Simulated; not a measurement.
**C2HGa+ (doublet): correlated methods under varied settings**

What do other methods and options give for C2HGa+ (doublet) at this geometry, and how long do they take?

Program: an electronic-structure code, Gaussian basis. Level of theory: the settings change from run to run. These are calculated values, not measurements.

26 further runs of the same task are left out: 3 for a known fault of the program, 7 that didn't finish, 16 set aside as unsound or not needed.

## 1. What is computed

The geometry is a PBE0/def2-TZVP stationary point (not a proven minimum) of the parent state, kept for this charge and spin. No spin-orbit coupling is included. The filled d shell of Ga may be among the frozen orbitals whatever the setting's name suggests; the logs give the count.

4 atoms, charge 1, spin multiplicity 2.

Atoms are counted from 1 here; the program's logs count them from 0.

Bond lengths: C1–C2 1.234 Å, C2–Ga3 1.932 Å, Ga3–H4 1.589 Å. Angles: C1–C2–Ga3 153.4°, C2–Ga3–H4 118.5°.

## 2. CCSD on UHF/cc-pVDZ

in.yaml reads:

```yaml
crystal:
  periodic: [false, false, false]
  atoms:
    - {symbol: C, position_ang: [0.000000, -0.079629, 2.463328]}
    - {symbol: C, position_ang: [0.000000, 0.277658, 1.282178]}
    - {symbol: Ga, position_ang: [0.000000, -0.051396, -0.621976]}
    - {symbol: H, position_ang: [0.000000, 1.195550, -1.607336]}
basis:
  gaussian: {orbitals: cc-pVDZ}
total_charge: 1
magnetization: {spin_polarized: true, initial_magnetization: 1}
correlation: {method: ccsd, electrons: valence}
scf: {lower_state_search: off}
output: {forces: true}
```

Command:

```console
> dft run in.yaml --threads 1 --pin off --events-out ev --progress --plain --max-ram 2393MiB
```

Standard output:

```text
Functional definition: HF
  name "HF"
  cite "Fock, Z. Phys. 61, 126 (1930) doi:10.1007/BF01340294"
  parent pbe
  exchange = exact_x
  correlation = 0
these checks for a lower state are left out or cut short: starts, cluster_reference, orbital_swaps, neighbouring_geometries, increment
634 factors; integrals over basis functions are off by at most 8.6e-4 eV
mean field evaluation 1: about -54388.2813 eV, gradient 2.9e1 eV
mean field evaluation 2: about -54388.2897 eV, gradient 2.9e1 eV
mean field evaluation 4: about -54396.2752 eV, gradient 5.0e0 eV
mean field evaluation 8: about -54397.0833 eV, gradient 1.1e0 eV
mean field evaluation 16: about -54397.5032 eV, gradient 2.0e-6 eV
mean field -54397.50324210 eV, -1999.0713721953 hartree, gradient 2.1e-6 eV, S^2 1.383122; 0 other end points of the search recorded, 0 dependent functions left out
11 core orbitals not correlated: weight in the atoms' cores, before any rotation towards them, 1.000 or more for the frozen orbitals, at most 0.000 for the correlated occupied ones
reference -54397.50324210 eV, -1999.0713721953 hartree; 11, 10 occupied and 38, 39 virtual orbitals, 634 factors
second order -6.52505343 eV of doubles, -0.00000000 eV of singles
cycle   1  -6.95954962 eV  change   -4.3e-1 eV  update   1.1e-1
cycle   2  -7.45587537 eV  change   -5.0e-1 eV  update   6.2e-2
cycle   3  -7.71625801 eV  change   -2.6e-1 eV  update   4.6e-2
cycle   4  -7.82338223 eV  change   -1.1e-1 eV  update   2.7e-2
cycle   5  -7.85895936 eV  change   -3.6e-2 eV  update   1.4e-2
cycle   6  -7.88177597 eV  change   -2.3e-2 eV  update   8.2e-3
cycle   7  -7.89137922 eV  change   -9.6e-3 eV  update   4.7e-3
cycle   8  -7.89410482 eV  change   -2.7e-3 eV  update   3.1e-3
cycle   9  -7.89530595 eV  change   -1.2e-3 eV  update   2.1e-3
cycle  10  -7.89649175 eV  change   -1.2e-3 eV  update   1.4e-3
cycle  11  -7.89706816 eV  change   -5.8e-4 eV  update   9.0e-4
cycle  12  -7.89720435 eV  change   -1.4e-4 eV  update   5.0e-4
cycle  13  -7.89719869 eV  change    5.7e-6 eV  update   2.4e-4
cycle  14  -7.89701139 eV  change    1.9e-4 eV  update   1.1e-4
cycle  15  -7.89694219 eV  change    6.9e-5 eV  update   6.1e-5
cycle  16  -7.89688855 eV  change    5.4e-5 eV  update   2.9e-5
cycle  17  -7.89686749 eV  change    2.1e-5 eV  update   1.5e-5
cycle  18  -7.89684726 eV  change    2.0e-5 eV  update   9.5e-6
cycle  19  -7.89683219 eV  change    1.5e-5 eV  update   5.8e-6
cycle  20  -7.89682083 eV  change    1.1e-5 eV  update   3.0e-6
cycle  21  -7.89681103 eV  change    9.8e-6 eV  update   1.8e-6
cycle  22  -7.89680698 eV  change    4.0e-6 eV  update   9.1e-7
cycle  23  -7.89680560 eV  change    1.4e-6 eV  update   4.3e-7
the calculation of the forces begins
Total energy: -54405.40004771 eV, -1999.3615744485 hartree
Atom 0 at     0.000000    -0.079629     2.463328 Å, force     0.000000    -0.453908     2.055901 eV/Å
Atom 1 at     0.000000     0.277658     1.282178 Å, force    -0.000000    -0.762531    -2.978824 eV/Å
Atom 2 at     0.000000    -0.051396    -0.621976 Å, force     0.000000     2.263502     1.550413 eV/Å
Atom 3 at     0.000000     1.195550    -1.607336 Å, force    -0.000000    -1.047063    -0.627490 eV/Å
Dipole moment:     0.000000    -0.347121    -0.467667 e Å
Checks for a lower state left out: starts, cluster_reference, orbital_swaps, neighbouring_geometries, increment
```

Run time: 8 s. Hardware: 1 thread of Intel Xeon 6975P-C, shared host; peak memory 0.26 GiB.

From the report: ⟨S²⟩ of the determinant 1.383 (pure doublet: 0.75); correlation -7.8968 eV; T1 0.057; largest double amplitude 0.09. The determinant is far from a pure spin state, so its energy mixes those of several spin states (harmless only where they are near-degenerate, as at dissociation).

## 3. MP2 on UHF/cc-pVDZ

Changes to in.yaml since step 2:

```diff
@@ -11,4 +11,2 @@
 magnetization: {spin_polarized: true, initial_magnetization: 1}
-correlation: {method: ccsd, electrons: valence}
-scf: {lower_state_search: off}
-output: {forces: true}
+correlation: {method: mp2, electrons: outside_noble_gas}
```

The command is unchanged.

Standard output:

```text
Functional definition: HF
  name "HF"
  cite "Fock, Z. Phys. 61, 126 (1930) doi:10.1007/BF01340294"
  parent pbe
  exchange = exact_x
  correlation = 0
634 factors; integrals over basis functions are off by at most 8.6e-4 eV
mean field evaluation 1: about -54388.2813 eV, gradient 2.9e1 eV
mean field evaluation 2: about -54388.2897 eV, gradient 2.9e1 eV
mean field evaluation 4: about -54396.2752 eV, gradient 5.0e0 eV
mean field evaluation 8: about -54397.0833 eV, gradient 1.1e0 eV
mean field evaluation 16: about -54397.5032 eV, gradient 2.0e-6 eV
mean field evaluation 32: about -54397.5032 eV, gradient 2.1e-6 eV
mean field evaluation 64: about -54396.5404 eV, gradient 1.7e-2 eV
mean field evaluation 96: about -54396.6911 eV, gradient 1.9e0 eV
mean field evaluation 128: about -54396.5392 eV, gradient 1.7e-1 eV
mean field evaluation 160: about -54395.6131 eV, gradient 5.0e0 eV
mean field evaluation 192: about -54396.9123 eV, gradient 1.4e-1 eV
mean field -54397.50324210 eV, -1999.0713721953 hartree, gradient 2.1e-6 eV, S^2 1.383122; 16 other end points of the search recorded, 0 dependent functions left out
16 core orbitals not correlated: weight in the atoms' cores, before any rotation towards them, 0.998 or more for the frozen orbitals, at most 0.002 for the correlated occupied ones
reference -54397.50324210 eV, -1999.0713721953 hartree; 6, 5 occupied and 38, 39 virtual orbitals, 634 factors
second order -6.03379588 eV of doubles, -0.00000000 eV of singles
Total energy: -54403.53703798 eV, -1999.2931101040 hartree
```

Run time: 4.9 s. Hardware: 1 thread of Intel Xeon 6975P-C, shared host.

From the report: ⟨S²⟩ of the determinant 1.383 (pure doublet: 0.75). The determinant is far from a pure spin state, so its energy mixes those of several spin states (harmless only where they are near-degenerate, as at dissociation).

## 4. HF/cc-pVDZ

Changes to in.yaml since step 3:

```diff
@@ -11,2 +11,4 @@
 magnetization: {spin_polarized: true, initial_magnetization: 1}
-correlation: {method: mp2, electrons: outside_noble_gas}
+hamiltonian: {xc: hf}
+accuracy: high
+output: {orbitals: {seedname: orbitals}}
```

Same command.

Standard output:

```text
Functional definition: HF
  name "HF"
  cite "Fock, Z. Phys. 61, 126 (1930) doi:10.1007/BF01340294"
  parent pbe
  exchange = exact_x
  correlation = 0
1262 factors; integrals over basis functions are off by at most 4.4e-9 eV
mean field evaluation 1: about -54388.2782 eV, gradient 2.9e1 eV
mean field evaluation 2: about -54388.2882 eV, gradient 2.9e1 eV
mean field evaluation 4: about -54396.2753 eV, gradient 5.0e0 eV
mean field evaluation 8: about -54397.0836 eV, gradient 1.1e0 eV
mean field evaluation 16: about -54397.5034 eV, gradient 2.1e-6 eV
mean field evaluation 32: about -54397.5034 eV, gradient 6.9e-4 eV
mean field evaluation 64: about -54397.2527 eV, gradient 1.7e0 eV
mean field evaluation 96: about -54396.5945 eV, gradient 8.8e-1 eV
mean field evaluation 128: about -54396.0694 eV, gradient 2.9e0 eV
mean field evaluation 160: about -54395.4699 eV, gradient 5.6e0 eV
mean field evaluation 192: about -54395.3383 eV, gradient 7.1e-1 eV
mean field evaluation 224: about -54394.9463 eV, gradient 8.1e-1 eV
mean field evaluation 256: about -54393.1745 eV, gradient 1.2e1 eV
mean field evaluation 288: about -54396.9064 eV, gradient 1.8e-1 eV
mean field evaluation 320: about -54397.5034 eV, gradient 1.5e-8 eV
mean field -54397.50338251 eV, -1999.0713773552 hartree, gradient 1.5e-8 eV, S^2 1.383124; 9 other end points of the search recorded, 0 dependent functions left out
reference -54397.50338251 eV, -1999.0713773552 hartree; 22, 21 occupied and 38, 39 virtual orbitals, 1262 factors
Total energy: -54397.50338251 eV, -1999.0713773552 hartree
```

It took 4.9 s on 1 thread of Intel Xeon 6975P-C, shared host.

From the report: ⟨S²⟩ of the determinant 1.383 (pure doublet: 0.75). The determinant is far from a pure spin state, so its energy mixes those of several spin states (harmless only where they are near-degenerate, as at dissociation).

## 5. MP2 on ROHF/cc-pVDZ

Changes to in.yaml since step 4:

```diff
@@ -10,5 +10,3 @@
 total_charge: 1
-magnetization: {spin_polarized: true, initial_magnetization: 1}
-hamiltonian: {xc: hf}
-accuracy: high
-output: {orbitals: {seedname: orbitals}}
+magnetization: {spin_polarized: false, initial_magnetization: 1}
+correlation: {method: mp2, electrons: outside_noble_gas}
```

The command is unchanged.

Standard output:

```text
Functional definition: HF
  name "HF"
  cite "Fock, Z. Phys. 61, 126 (1930) doi:10.1007/BF01340294"
  parent pbe
  exchange = exact_x
  correlation = 0
634 factors; integrals over basis functions are off by at most 8.6e-4 eV
mean field evaluation 1: about -54388.2628 eV, gradient 3.7e1 eV
mean field evaluation 2: about -54388.2712 eV, gradient 3.7e1 eV
mean field evaluation 4: about -54395.2352 eV, gradient 1.4e1 eV
mean field evaluation 8: about -54396.8848 eV, gradient 8.1e-1 eV
mean field evaluation 16: about -54396.9025 eV, gradient 3.7e-6 eV
mean field evaluation 32: about -54396.4690 eV, gradient 1.5e-6 eV
mean field evaluation 64: about -54396.8602 eV, gradient 1.1e0 eV
mean field -54396.90245962 eV, -1999.0492938461 hartree, gradient 3.7e-6 eV, S^2 0.750000; 8 other end points of the search recorded, 0 dependent functions left out
unrestricted determinant -54397.50324210 eV, -1999.0713721952 hartree, S^2 1.3831
16 core orbitals not correlated: weight in the atoms' cores, before any rotation towards them, 0.998 or more for the frozen orbitals, at most 0.001 for the correlated occupied ones
reference -54396.90245962 eV, -1999.0492938461 hartree; 6, 5 occupied and 38, 39 virtual orbitals, 634 factors
second order -7.28094964 eV of doubles, -0.06316607 eV of singles
Total energy: -54404.24657532 eV, -1999.3191851203 hartree
```

Run time: 2 s. Hardware: 1 thread of Intel Xeon 6975P-C, shared host.

## 6. CISD/cc-pVDZ

Changes to in.yaml since step 5:

```diff
@@ -11,2 +11,4 @@
 magnetization: {spin_polarized: false, initial_magnetization: 1}
-correlation: {method: mp2, electrons: outside_noble_gas}
+correlation: {active_space: {ras: {orbitals: [5, 1, 38], electrons: 11, max_holes: 2, max_particles: 2}, fixed_orbitals: true}}
+accuracy: high
+output: {forces: true}
```

Same command.

Standard output:

```text
Functional definition: HF
  name "HF"
  cite "Fock, Z. Phys. 61, 126 (1930) doi:10.1007/BF01340294"
  parent pbe
  exchange = exact_x
  correlation = 0
1262 factors; integrals over basis functions are off by at most 4.4e-9 eV
mean field evaluation 1: about -54388.2597 eV, gradient 3.7e1 eV
mean field evaluation 2: about -54388.2697 eV, gradient 3.7e1 eV
mean field evaluation 4: about -54395.2351 eV, gradient 1.4e1 eV
mean field evaluation 8: about -54396.8852 eV, gradient 8.1e-1 eV
mean field evaluation 16: about -54396.9026 eV, gradient 4.2e-6 eV
mean field evaluation 32: about -54396.4692 eV, gradient 2.0e-2 eV
mean field evaluation 64: about -54396.4686 eV, gradient 1.2e-1 eV
mean field -54396.90259732 eV, -1999.0492989066 hartree, gradient 2.1e-8 eV, S^2 0.750000; 8 other end points of the search recorded, 0 dependent functions left out
reference -54396.90259732 eV, -1999.0492989066 hartree; 22, 21 occupied and 38, 39 virtual orbitals, 1262 factors
state -54404.09407054 eV, -1999.3135806730 hartree
the calculation of the forces begins
Total energy: -54404.09407054 eV, -1999.3135806730 hartree
Atom 0 at     0.000000    -0.079629     2.463328 Å, force     0.000000    -0.208967     1.168544 eV/Å
Atom 1 at     0.000000     0.277658     1.282178 Å, force    -0.000000    -1.018741    -2.004904 eV/Å
Atom 2 at     0.000000    -0.051396    -0.621976 Å, force     0.000000     2.360174     1.458650 eV/Å
Atom 3 at     0.000000     1.195550    -1.607336 Å, force    -0.000000    -1.132467    -0.622291 eV/Å
Dipole moment:     0.000000    -0.380745    -0.496164 e Å
```

It took 7.5 s on 1 thread of Intel Xeon 6975P-C, shared host; peak memory 0.26 GiB.

From the report: 49,580 determinants.

## 7. CASCI(7,5)/STO-3G

in.yaml reads:

```yaml
crystal:
  periodic: [false, false, false]
  atoms:
    - {symbol: C, position_ang: [0.000000, -0.079629, 2.463328]}
    - {symbol: C, position_ang: [0.000000, 0.277658, 1.282178]}
    - {symbol: Ga, position_ang: [0.000000, -0.051396, -0.621976]}
    - {symbol: H, position_ang: [0.000000, 1.195550, -1.607336]}
basis:
  gaussian: {orbitals: STO-3G, point_charges: [{charge: 0.50, position_ang: [4.972, 0.749, 0.468]}]}
total_charge: 1
magnetization: {spin_polarized: false, initial_magnetization: 1}
correlation: {active_space: {window: {electrons: 7, orbitals: 5}, fixed_orbitals: true, states: [{multiplicity: 2, weights: [1, 1]}], root: 0}}
output: {forces: true}
```

The command is unchanged.

Standard output:

```text
Functional definition: HF
  name "HF"
  cite "Fock, Z. Phys. 61, 126 (1930) doi:10.1007/BF01340294"
  parent pbe
  exchange = exact_x
  correlation = 0
416 factors; integrals over basis functions are off by at most 4.3e-8 eV
mean field evaluation 1: about -53747.8622 eV, gradient 5.5e1 eV
mean field evaluation 2: about -53747.8792 eV, gradient 5.5e1 eV
mean field evaluation 4: about -53760.7653 eV, gradient 1.4e1 eV
mean field evaluation 8: about -53763.2970 eV, gradient 1.8e0 eV
mean field evaluation 16: about -53763.3763 eV, gradient 7.3e-2 eV
mean field evaluation 32: about -53763.3151 eV, gradient 8.9e0 eV
mean field evaluation 64: about -53763.9557 eV, gradient 7.5e-2 eV
mean field evaluation 96: about -53762.6716 eV, gradient 8.2e0 eV
mean field evaluation 128: about -53751.6948 eV, gradient 1.3e1 eV
mean field evaluation 160: about -53763.2936 eV, gradient 1.8e0 eV
mean field -53763.95572819 eV, -1975.7889304930 hartree, gradient 2.9e-6 eV, S^2 0.750000; 14 other end points of the search recorded, 0 dependent functions left out
reference -53763.95572819 eV, -1975.7889304930 hartree; 22, 21 occupied and 7, 8 virtual orbitals, 416 factors
state -53765.45966276 eV, -1975.8441990689 hartree
state -53764.94216780 eV, -1975.8251814799 hartree
the calculation of the forces begins
Total energy: -53765.45966276 eV, -1975.8441990689 hartree
Atom 0 at     0.000000    -0.079629     2.463328 Å, force    -0.023680    -2.149235     7.616565 eV/Å
Atom 1 at     0.000000     0.277658     1.282178 Å, force     0.043314     0.976075   -11.927217 eV/Å
Atom 2 at     0.000000    -0.051396    -0.621976 Å, force    -0.275131     1.889397     4.157891 eV/Å
Atom 3 at     0.000000     1.195550    -1.607336 Å, force    -0.007497    -0.759695     0.091727 eV/Å
Dipole moment:    -0.045062    -0.015200    -0.725271 e Å
```

Run time: 1.4 s. Hardware: 1 thread of Intel Xeon 6975P-C, shared host.

From the report: 50 determinants; active occupations (of the averaged states) 2.00, 1.95, 1.35, 1.00, 0.70.

## 8. MP2 on UHF/cc-pVDZ

in.yaml reads:

```yaml
crystal:
  periodic: [false, false, false]
  atoms:
    - {symbol: C, position_ang: [0.000000, -0.079629, 2.463328]}
    - {symbol: C, position_ang: [0.000000, 0.277658, 1.282178]}
    - {symbol: Ga, position_ang: [0.000000, -0.051396, -0.621976]}
    - {symbol: H, position_ang: [0.000000, 1.195550, -1.607336]}
basis:
  gaussian: {orbitals: cc-pVDZ}
total_charge: 1
magnetization: {spin_polarized: true, initial_magnetization: 1}
correlation: {method: mp2, electrons: outside_noble_gas}
accuracy: high
```

Same command.

Standard output:

```text
Functional definition: HF
  name "HF"
  cite "Fock, Z. Phys. 61, 126 (1930) doi:10.1007/BF01340294"
  parent pbe
  exchange = exact_x
  correlation = 0
1262 factors; integrals over basis functions are off by at most 4.4e-9 eV
mean field evaluation 1: about -54388.2782 eV, gradient 2.9e1 eV
mean field evaluation 2: about -54388.2882 eV, gradient 2.9e1 eV
mean field evaluation 4: about -54396.2753 eV, gradient 5.0e0 eV
mean field evaluation 8: about -54397.0836 eV, gradient 1.1e0 eV
mean field evaluation 16: about -54397.5034 eV, gradient 2.1e-6 eV
mean field evaluation 32: about -54397.5034 eV, gradient 6.9e-4 eV
mean field evaluation 64: about -54396.9336 eV, gradient 1.1e-7 eV
mean field evaluation 96: about -54396.9333 eV, gradient 4.4e-2 eV
mean field evaluation 128: about -54395.2687 eV, gradient 3.1e0 eV
mean field evaluation 160: about -54393.8156 eV, gradient 6.7e0 eV
mean field evaluation 192: about -54397.0885 eV, gradient 1.1e0 eV
mean field -54397.50338251 eV, -1999.0713773552 hartree, gradient 1.5e-8 eV, S^2 1.383124; 16 other end points of the search recorded, 0 dependent functions left out
16 core orbitals not correlated: weight in the atoms' cores, before any rotation towards them, 0.998 or more for the frozen orbitals, at most 0.002 for the correlated occupied ones
reference -54397.50338251 eV, -1999.0713773552 hartree; 6, 5 occupied and 38, 39 virtual orbitals, 1262 factors
second order -6.03382079 eV of doubles, -0.00000000 eV of singles
Total energy: -54403.53720330 eV, -1999.2931161793 hartree
```

Wall time 7 s (1 thread of Intel Xeon 6975P-C, shared host).

From the report: ⟨S²⟩ of the determinant 1.383 (pure doublet: 0.75). The determinant is far from a pure spin state, so its energy mixes those of several spin states (harmless only where they are near-degenerate, as at dissociation).

(Continued in part 2 of 2.)
